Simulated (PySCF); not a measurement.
# C₆H₁₈OSi₂: fields and orbitals, part 2 of 3

For C₆H₁₈OSi₂, the scripts below localise its valence orbitals, see where an electron leaves and enters and measure its response to a uniform field.

PySCF 2.14.0; Gaussian basis, gas phase. Earlier steps stand in the parts before.

## Step 4: Removing and adding an electron (PBE0/6-31g*)

Contents of input.py:

```python
import numpy as np
from pyscf import gto, scf, dft
from pyscf.scf import atom_ks, atom_hf
from scipy.linalg import block_diag

def solve(mol, dm0=None, hcore=None):
    mf = (dft.UKS if mol.spin else dft.RKS)(mol, xc='pbe0')
    mf.grids.level = 3
    mf = mf.density_fit(auxbasis='def2-universal-jkfit')
    mf.conv_tol, mf.max_cycle = 1e-8, 80
    if hcore is not None:
        mf.get_hcore = lambda *args: hcore
    mf.kernel(dm0)
    if not mf.converged:
        mf = mf.newton().run(mf.mo_coeff, mf.mo_occ, max_cycle=30)
    assert mf.converged, 'SCF not converged'
    return mf

mol = gto.M(atom='''
C      2.44543    -0.82815    -1.53207
Si     1.60773    -0.01599    -0.02803
C      2.05443     1.83194     0.09666
C      2.05313    -0.92273     1.58720
O      0.00010    -0.15121    -0.27661
Si    -1.60754    -0.01492    -0.02874
C     -2.06290     1.83466     0.01007
C     -2.44520    -0.90409    -1.48849
C     -2.04514    -0.84672     1.62861
H      2.16858    -1.87425    -1.61970
H      2.15697    -0.33626    -2.45592
H      3.52704    -0.77859    -1.45614
H      1.73045     2.37227    -0.78770
H      1.57587     2.29577     0.95410
H      3.12495     1.97949     0.19844
H      3.12103    -0.89838     1.77961
H      1.55486    -0.47265     2.44069
H      1.74990    -1.96453     1.54663
H     -1.57579     2.34242     0.83723
H     -3.13281     1.98189     0.11835
H     -1.75318     2.33240    -0.90389
H     -2.16630    -0.45385    -2.43610
H     -3.52675    -0.86117    -1.40878
H     -2.15898    -1.95052    -1.52823
H     -3.11438    -0.83168     1.81458
H     -1.72354    -1.88374     1.64149
H     -1.55983    -0.34579     2.46102
''', basis='6-31g*', charge=0, spin=0, verbose=4)
mf = solve(mol)
out = dict(e0=mf.e_tot, dm0=mf.make_rdm1(), c=mf.mo_coeff, occ=mf.mo_occ, eps=mf.mo_energy)
for name, dq, spin in [('cation', 1, 1), ('anion', -1, 1)]:
    ion = mol.copy().set(charge=mol.charge + dq, spin=spin).build()
    mi = solve(ion)
    if spin and dq > 0 and mol.nao < 130:
        c, _, stable, _ = mi.stability(return_status=True)
        if not stable:
            mi = solve(ion, mi.make_rdm1(c, mi.mo_occ))
    print(name, 'vertical energy change / eV', (mi.e_tot - mf.e_tot) * 27.211386)
    out.update({'e_' + name: mi.e_tot, 'dm_' + name: mi.make_rdm1(), 's2_' + name: mi.spin_square()[0], 'eps_' + name: mi.mo_energy, 'occ_' + name: mi.mo_occ})
# spherically averaged free atoms, for the promolecule
atm = atom_ks.get_atm_nrks(mol, xc='pbe0')
pro = block_diag(*[(atm[a[0]][2] * atm[a[0]][3]) @ atm[a[0]][2].T for a in mol._atom])
np.savez('result.npz', pro=pro, **out)
```

Started as:

```bash
$ OMP_NUM_THREADS=1 python input.py
```

Log:

```text
[ENV] PYSCF_TMPDIR <dir>
[ENV] PYSCF_MAX_MEMORY 1650
[INPUT] verbose = 4
[INPUT] num. atoms = 27
[INPUT] num. electrons = 90
[INPUT] charge = 0
[INPUT] spin (= nelec alpha-beta = 2S) = 0
[INPUT] symmetry False subgroup None
[INPUT] Mole.unit = angstrom
[INPUT] Symbol           X                Y                Z      unit          X                Y                Z       unit  Magmom
[INPUT]  1 C      2.445430000000  -0.828150000000  -1.532070000000 AA    4.621192956795  -1.564976690059  -2.895192703662 Bohr   0.0
[INPUT]  2 Si     1.607730000000  -0.015990000000  -0.028030000000 AA    3.038169382247  -0.030216720732  -0.052969023272 Bohr   0.0
[INPUT]  3 C      2.054430000000   1.831940000000   0.096660000000 AA    3.882310042090   3.461864876636   0.182660927200 Bohr   0.0
[INPUT]  4 C      2.053130000000  -0.922730000000   1.587200000000 AA    3.879853398128  -1.743706986920   2.999373304910 Bohr   0.0
[INPUT]  5 O      0.000100000000  -0.151210000000  -0.276610000000 AA    0.000188972612  -0.285745487295  -0.522717143316 Bohr   0.0
[INPUT]  6 Si    -1.607540000000  -0.014920000000  -0.028740000000 AA   -3.037810334283  -0.028194713779  -0.054310728820 Bohr   0.0
[INPUT]  7 C     -2.062900000000   1.834660000000   0.010070000000 AA   -3.898316022365   3.467004931695   0.019029542074 Bohr   0.0
[INPUT]  8 C     -2.445200000000  -0.904090000000  -1.488490000000 AA   -4.620758319786  -1.708482491958  -2.812838439154 Bohr   0.0
[INPUT]  9 C     -2.045140000000  -0.846720000000   1.628610000000 AA   -3.864754486393  -1.600068904192   3.077626863728 Bohr   0.0
[INPUT] 10 H      2.168580000000  -1.874250000000  -1.619700000000 AA    4.098022279209  -3.541819188966  -3.060789403958 Bohr   0.0
[INPUT] 11 H      2.156970000000  -0.336260000000  -2.455920000000 AA    4.076082558903  -0.635439306646  -4.641016183842 Bohr   0.0
[INPUT] 12 H      3.527040000000  -0.778590000000  -1.456140000000 AA    6.665139630386  -1.471321863325  -2.751705799024 Bohr   0.0
[INPUT] 13 H      1.730450000000   2.372270000000  -0.787700000000 AA    3.270076572254   4.482940593522  -1.488537268320 Bohr   0.0
[INPUT] 14 H      1.575870000000   2.295770000000   0.954100000000 AA    2.977962707918   4.338376544993   1.802987695448 Bohr   0.0
[INPUT] 15 H      3.124950000000   1.979490000000   0.198440000000 AA    5.905299652960   3.740693966315   0.374997252159 Bohr   0.0
[INPUT] 16 H      3.121030000000  -0.898380000000   1.779610000000 AA    5.897891926551  -1.697692155787   3.362975508537 Bohr   0.0
[INPUT] 17 H      1.554860000000  -0.472650000000   2.440690000000 AA    2.938259562041  -0.893179052776   4.612235654965 Bohr   0.0
[INPUT] 18 H      1.749900000000  -1.964530000000   1.546630000000 AA    3.306831745376  -3.712423663492   2.922707116036 Bohr   0.0
[INPUT] 19 H     -1.575790000000   2.342420000000   0.837230000000 AA   -2.977811529828   4.426532268704   1.582135403270 Bohr   0.0
[INPUT] 20 H     -3.132810000000   1.981890000000   0.118350000000 AA   -5.920152900299   3.745229309014   0.223649086842 Bohr   0.0
[INPUT] 21 H     -1.753180000000   2.332400000000  -0.903890000000 AA   -3.313030047065   4.407597212936  -1.708104546733 Bohr   0.0
[INPUT] 22 H     -2.166300000000  -0.453850000000  -2.436100000000 AA   -4.093713703645  -0.857652201634  -4.603561812053 Bohr   0.0
[INPUT] 23 H     -3.526750000000  -0.861170000000  -1.408780000000 AA   -6.664591609810  -1.627375446692  -2.662208369765 Bohr   0.0
[INPUT] 24 H     -2.158980000000  -1.950520000000  -1.528230000000 AA   -4.079880908413  -3.685948600487  -2.887936155344 Bohr   0.0
[INPUT] 25 H     -3.114380000000  -0.831680000000   1.814580000000 AA   -5.885325247823  -1.571647423278   3.429059231113 Bohr   0.0
[INPUT] 26 H     -1.723540000000  -1.883740000000   1.641490000000 AA   -3.257018564733  -3.559752689888   3.101966536212 Bohr   0.0
[INPUT] 27 H     -1.559830000000  -0.345790000000   2.461020000000 AA   -2.947651500880  -0.653448396613   4.650653787077 Bohr   0.0

nuclear repulsion = 676.332847168066
number of shells = 94
number of NR pGTOs = 363
number of NR cGTOs = 170
basis = 6-31g*
ecp = {}

******** <class 'pyscf.df.df_jk.DFRKS'> ********
method = DFRKS
initial guess = minao
damping factor = 0
level_shift factor = 0
DIIS = <class 'pyscf.scf.diis.CDIIS'>
diis_start_cycle = 1
diis_space = 8
diis_damp = 0
SCF conv_tol = 1e-08
SCF conv_tol_grad = None
SCF max_cycles = 80
direct_scf = False
XC library pyscf.dft.libxc version 7.0.0
    S. Lehtola, C. Steigemann, M. J.T. Oliveira, and M. A.L. Marques.,  SoftwareX 7, 1–5 (2018)
XC functionals = pbe0
    C. Adamo and V. Barone.,  J. Chem. Phys. 110, 6158 (1999)
    M. Ernzerhof and G. E. Scuseria.,  J. Chem. Phys. 110, 5029 (1999)
radial grids:
    Treutler-Ahlrichs [JCP 102, 346 (1995); DOI:10.1063/1.469408] (M4) radial grids

becke partition: Becke, JCP 88, 2547 (1988); DOI:10.1063/1.454033
pruning grids: <function nwchem_prune at 0x7edceb25b600>
grids dens level: 3
symmetrized grids: False
atomic radii adjust function: <function treutler_atomic_radii_adjust at 0x7edceb25bba0>
small_rho_cutoff = 0
Set gradient conv threshold to 0.0001
Initial guess from minao.
tot grids = 313696
******** <class 'pyscf.df.df.DF'> ********
auxbasis = def2-universal-jkfit
init E= -893.43587055442
[... the frontier-level lines of each cycle are left out ...]
cycle= 1 E= -892.97137871639  delta_E= 0.464  |g|= 0.96  |ddm|= 4.31
cycle= 2 E= -892.830518257883  delta_E= 0.141  |g|= 1.28  |ddm|= 1.91
cycle= 3 E= -893.168597390093  delta_E= -0.338  |g|= 0.213  |ddm|= 1.24
cycle= 4 E= -893.178264645485  delta_E= -0.00967  |g|= 0.0221  |ddm|= 0.182
cycle= 5 E= -893.178392107973  delta_E= -0.000127  |g|= 0.00169  |ddm|= 0.0226
cycle= 6 E= -893.17839297214  delta_E= -8.64e-07  |g|= 0.000637  |ddm|= 0.00396
cycle= 7 E= -893.17839310297  delta_E= -1.31e-07  |g|= 8.67e-05  |ddm|= 0.000943
cycle= 8 E= -893.178393104662  delta_E= -1.69e-09  |g|= 3.05e-05  |ddm|= 0.000118
Extra cycle  E= -893.178393104586  delta_E= 7.62e-11  |g|= 3.53e-05  |ddm|= 6.08e-05
converged SCF energy = -893.178393104586

******** <class 'pyscf.df.df_jk.DFUKS'> ********
method = DFUKS
initial guess = minao
damping factor = 0
level_shift factor = 0
DIIS = <class 'pyscf.scf.diis.CDIIS'>
diis_start_cycle = 1
diis_space = 8
diis_damp = 0
SCF conv_tol = 1e-08
SCF conv_tol_grad = None
SCF max_cycles = 80
direct_scf = False
number electrons alpha = 45  beta = 44
XC library pyscf.dft.libxc version 7.0.0
    S. Lehtola, C. Steigemann, M. J.T. Oliveira, and M. A.L. Marques.,  SoftwareX 7, 1–5 (2018)
XC functionals = pbe0
    C. Adamo and V. Barone.,  J. Chem. Phys. 110, 6158 (1999)
    M. Ernzerhof and G. E. Scuseria.,  J. Chem. Phys. 110, 5029 (1999)
radial grids:
    Treutler-Ahlrichs [JCP 102, 346 (1995); DOI:10.1063/1.469408] (M4) radial grids

becke partition: Becke, JCP 88, 2547 (1988); DOI:10.1063/1.454033
pruning grids: <function nwchem_prune at 0x7edceb25b600>
grids dens level: 3
symmetrized grids: False
atomic radii adjust function: <function treutler_atomic_radii_adjust at 0x7edceb25bba0>
small_rho_cutoff = 0
Set gradient conv threshold to 0.0001
tot grids = 313696
******** <class 'pyscf.df.df.DF'> ********
auxbasis = def2-universal-jkfit
init E= -893.43587055442



cycle= 1 E= -892.691315364251  delta_E= 0.745  |g|= 0.582  |ddm|= 3.04
cycle= 2 E= -892.471890431246  delta_E= 0.219  |g|= 0.93  |ddm|=  1.1
cycle= 3 E= -892.816252948708  delta_E= -0.344  |g|= 0.237  |ddm|= 0.811
cycle= 4 E= -892.843674518516  delta_E= -0.0274  |g|= 0.0263  |ddm|= 0.213
...
Extra cycle  E= -893.054611267577  delta_E= -2.31e-10  |g|= 1.76e-05  |ddm|= 0.000292
converged SCF energy = -893.054611267577  <S^2> = 0.75052621  2S+1 = 2.0005261
anion vertical energy change / eV 3.3682753466256625
Spherically averaged atomic KS for {'C', 'H', 'Si', 'O'}

******** <class 'pyscf.scf.atom_ks.AtomSphAverageRKS'> ********
method = AtomSphAverageRKS
initial guess = vsap
damping factor = 0
level_shift factor = 0
diis_start_cycle = 1
diis_space = 12
SCF conv_tol = 1e-09
SCF conv_tol_grad = None
SCF max_cycles = 50
direct_scf = True
direct_scf_tol = 1e-13
XC library pyscf.dft.libxc version 7.0.0
    S. Lehtola, C. Steigemann, M. J.T. Oliveira, and M. A.L. Marques.,  SoftwareX 7, 1–5 (2018)
XC functionals = pbe0
    C. Adamo and V. Barone.,  J. Chem. Phys. 110, 6158 (1999)
    M. Ernzerhof and G. E. Scuseria.,  J. Chem. Phys. 110, 5029 (1999)
radial grids:
    Treutler-Ahlrichs [JCP 102, 346 (1995); DOI:10.1063/1.469408] (M4) radial grids

becke partition: Becke, JCP 88, 2547 (1988); DOI:10.1063/1.454033
pruning grids: <function nwchem_prune at 0x7edceb25b600>
grids dens level: 3
symmetrized grids: False
atomic radii adjust function: <function treutler_atomic_radii_adjust at 0x7edceb25bba0>
User specified grid scheme (100, 434)
small_rho_cutoff = 0
Set gradient conv threshold to 3.16228e-05
tot grids = 24752
init E= 638.681528131098
cycle= 1 E= 638.672236531734  delta_E= -0.00929  |g|=    0  |ddm|= 0.355
cycle= 2 E= 638.670451327162  delta_E= -0.00179  |g|=    0  |ddm|= 0.128
cycle= 3 E= 638.670035919639  delta_E= -0.000415  |g|=    0  |ddm|= 0.0646
cycle= 4 E= 638.669940001097  delta_E= -9.59e-05  |g|=    0  |ddm|= 0.0308
cycle= 5 E= 638.669917708652  delta_E= -2.23e-05  |g|=    0  |ddm|= 0.0149
cycle= 6 E= 638.669912543006  delta_E= -5.17e-06  |g|=    0  |ddm|= 0.00716
cycle= 7 E= 638.669911344271  delta_E= -1.2e-06  |g|=    0  |ddm|= 0.00345
cycle= 8 E= 638.669911066287  delta_E= -2.78e-07  |g|=    0  |ddm|= 0.00166
cycle= 9 E= 638.669911001802  delta_E= -6.45e-08  |g|=    0  |ddm|= 0.0008
cycle= 10 E= 638.669910986845  delta_E= -1.5e-08  |g|=    0  |ddm|= 0.000385
cycle= 11 E= 638.669910983376  delta_E= -3.47e-09  |g|=    0  |ddm|= 0.000186
cycle= 12 E= 638.669910982352  delta_E= -1.02e-09  |g|=    0  |ddm|= 5.13e-05
cycle= 13 E= 638.66991098233  delta_E= -2.15e-11  |g|=    0  |ddm|= 6.33e-06
Extra cycle  E= 638.669910982328  delta_E= -1.71e-12  |g|=    0  |ddm|= 4.04e-06
Atomic HF for atom  C  converged. SCF energy = 638.669910982328

******** <class 'pyscf.scf.atom_ks.AtomSphAverageRKS'> ********
method = AtomSphAverageRKS
initial guess = vsap
damping factor = 0
level_shift factor = 0
diis_start_cycle = 1
diis_space = 12
SCF conv_tol = 1e-09
SCF conv_tol_grad = None
SCF max_cycles = 50
direct_scf = True
direct_scf_tol = 1e-13
XC library pyscf.dft.libxc version 7.0.0
    S. Lehtola, C. Steigemann, M. J.T. Oliveira, and M. A.L. Marques.,  SoftwareX 7, 1–5 (2018)
XC functionals = pbe0
    C. Adamo and V. Barone.,  J. Chem. Phys. 110, 6158 (1999)
    M. Ernzerhof and G. E. Scuseria.,  J. Chem. Phys. 110, 5029 (1999)
radial grids:
    Treutler-Ahlrichs [JCP 102, 346 (1995); DOI:10.1063/1.469408] (M4) radial grids

becke partition: Becke, JCP 88, 2547 (1988); DOI:10.1063/1.454033
pruning grids: <function nwchem_prune at 0x7edceb25b600>
grids dens level: 3
symmetrized grids: False
atomic radii adjust function: <function treutler_atomic_radii_adjust at 0x7edceb25bba0>
User specified grid scheme (100, 434)
small_rho_cutoff = 0
Set gradient conv threshold to 3.16228e-05
tot grids = 24008
init E= 387.185189280361
cycle= 1 E= 387.18370392365  delta_E= -0.00149  |g|=    0  |ddm|= 0.118
cycle= 2 E= 387.183594145141  delta_E= -0.00011  |g|=    0  |ddm|= 0.0523
cycle= 3 E= 387.183578932743  delta_E= -1.52e-05  |g|=    0  |ddm|= 0.0184
cycle= 4 E= 387.183576764018  delta_E= -2.17e-06  |g|=    0  |ddm|= 0.0071
cycle= 5 E= 387.183576454172  delta_E= -3.1e-07  |g|=    0  |ddm|= 0.00267
cycle= 6 E= 387.183576409917  delta_E= -4.43e-08  |g|=    0  |ddm|= 0.00101
cycle= 7 E= 387.183576403595  delta_E= -6.32e-09  |g|=    0  |ddm|= 0.000382
cycle= 8 E= 387.183576402613  delta_E= -9.82e-10  |g|=    0  |ddm|= 7.74e-05
Extra cycle  E= 387.183576402552  delta_E= -6.13e-11  |g|=    0  |ddm|= 3.77e-05
Atomic HF for atom  Si  converged. SCF energy = 387.183576402552

******** <class 'pyscf.scf.atom_ks.AtomSphAverageRKS'> ********
method = AtomSphAverageRKS
initial guess = vsap
damping factor = 0
level_shift factor = 0
diis_start_cycle = 1
diis_space = 12
SCF conv_tol = 1e-09
SCF conv_tol_grad = None
SCF max_cycles = 50
direct_scf = True
direct_scf_tol = 1e-13
XC library pyscf.dft.libxc version 7.0.0
    S. Lehtola, C. Steigemann, M. J.T. Oliveira, and M. A.L. Marques.,  SoftwareX 7, 1–5 (2018)
XC functionals = pbe0
    C. Adamo and V. Barone.,  J. Chem. Phys. 110, 6158 (1999)
    M. Ernzerhof and G. E. Scuseria.,  J. Chem. Phys. 110, 5029 (1999)
radial grids:
    Treutler-Ahlrichs [JCP 102, 346 (1995); DOI:10.1063/1.469408] (M4) radial grids

becke partition: Becke, JCP 88, 2547 (1988); DOI:10.1063/1.454033
pruning grids: <function nwchem_prune at 0x7edceb25b600>
grids dens level: 3
symmetrized grids: False
atomic radii adjust function: <function treutler_atomic_radii_adjust at 0x7edceb25bba0>
User specified grid scheme (100, 434)
small_rho_cutoff = 0
Set gradient conv threshold to 3.16228e-05
tot grids = 24752
init E= 601.530588534064
cycle= 1 E= 601.529596501339  delta_E= -0.000992  |g|=    0  |ddm|= 0.0689
cycle= 2 E= 601.529577911915  delta_E= -1.86e-05  |g|=    0  |ddm|= 0.0147
cycle= 3 E= 601.52955739652  delta_E= -2.05e-05  |g|=    0  |ddm|= 0.00804
cycle= 4 E= 601.529556981551  delta_E= -4.15e-07  |g|=    0  |ddm|= 0.00247
cycle= 5 E= 601.529556414986  delta_E= -5.67e-07  |g|=    0  |ddm|= 0.00125
cycle= 6 E= 601.529556409144  delta_E= -5.84e-09  |g|=    0  |ddm|= 0.000296
cycle= 7 E= 601.529556401026  delta_E= -8.12e-09  |g|=    0  |ddm|= 0.000115
cycle= 8 E= 601.529556400945  delta_E= -8.15e-11  |g|=    0  |ddm|= 8.7e-06
Extra cycle  E= 601.529556400939  delta_E= -5.46e-12  |g|=    0  |ddm|= 9.03e-06
Atomic HF for atom  O  converged. SCF energy = 601.529556400939

******** <class 'pyscf.scf.atom_ks.AtomSphAverageRKS'> ********
method = AtomSphAverageRKS
initial guess = vsap
damping factor = 0
level_shift factor = 0
diis_start_cycle = 1
diis_space = 12
SCF conv_tol = 1e-09
SCF conv_tol_grad = None
SCF max_cycles = 50
direct_scf = True
direct_scf_tol = 1e-13
XC library pyscf.dft.libxc version 7.0.0
    S. Lehtola, C. Steigemann, M. J.T. Oliveira, and M. A.L. Marques.,  SoftwareX 7, 1–5 (2018)
XC functionals = pbe0
    C. Adamo and V. Barone.,  J. Chem. Phys. 110, 6158 (1999)
    M. Ernzerhof and G. E. Scuseria.,  J. Chem. Phys. 110, 5029 (1999)
radial grids:
    Treutler-Ahlrichs [JCP 102, 346 (1995); DOI:10.1063/1.469408] (M4) radial grids

becke partition: Becke, JCP 88, 2547 (1988); DOI:10.1063/1.454033
pruning grids: <function nwchem_prune at 0x7edceb25b600>
grids dens level: 3
symmetrized grids: False
atomic radii adjust function: <function treutler_atomic_radii_adjust at 0x7edceb25bba0>
User specified grid scheme (100, 434)
small_rho_cutoff = 0
Set gradient conv threshold to 3.16228e-05
tot grids = 26240
init E= 675.905597180321
cycle= 1 E= 675.901228432593  delta_E= -0.00437  |g|=    0  |ddm|= 0.135
cycle= 2 E= 675.901227384219  delta_E= -1.05e-06  |g|=    0  |ddm|= 0.00206
cycle= 3 E= 675.901227383326  delta_E= -8.94e-10  |g|=    0  |ddm|= 6.02e-05
Extra cycle  E= 675.901227383325  delta_E= -7.96e-13  |g|=    0  |ddm|= 1.74e-06
Atomic HF for atom  H  converged. SCF energy = 675.901227383325
```

Run time: 6.3 min. Hardware: 1 thread of Intel Xeon Platinum 8259CL at 2.50GHz (Skylake/Cascade Lake), shared host; peak memory 1.1 GiB.

The free atoms at the end serve only for the promolecule density; their printed energies are not used.

[end of part 2 of 3]
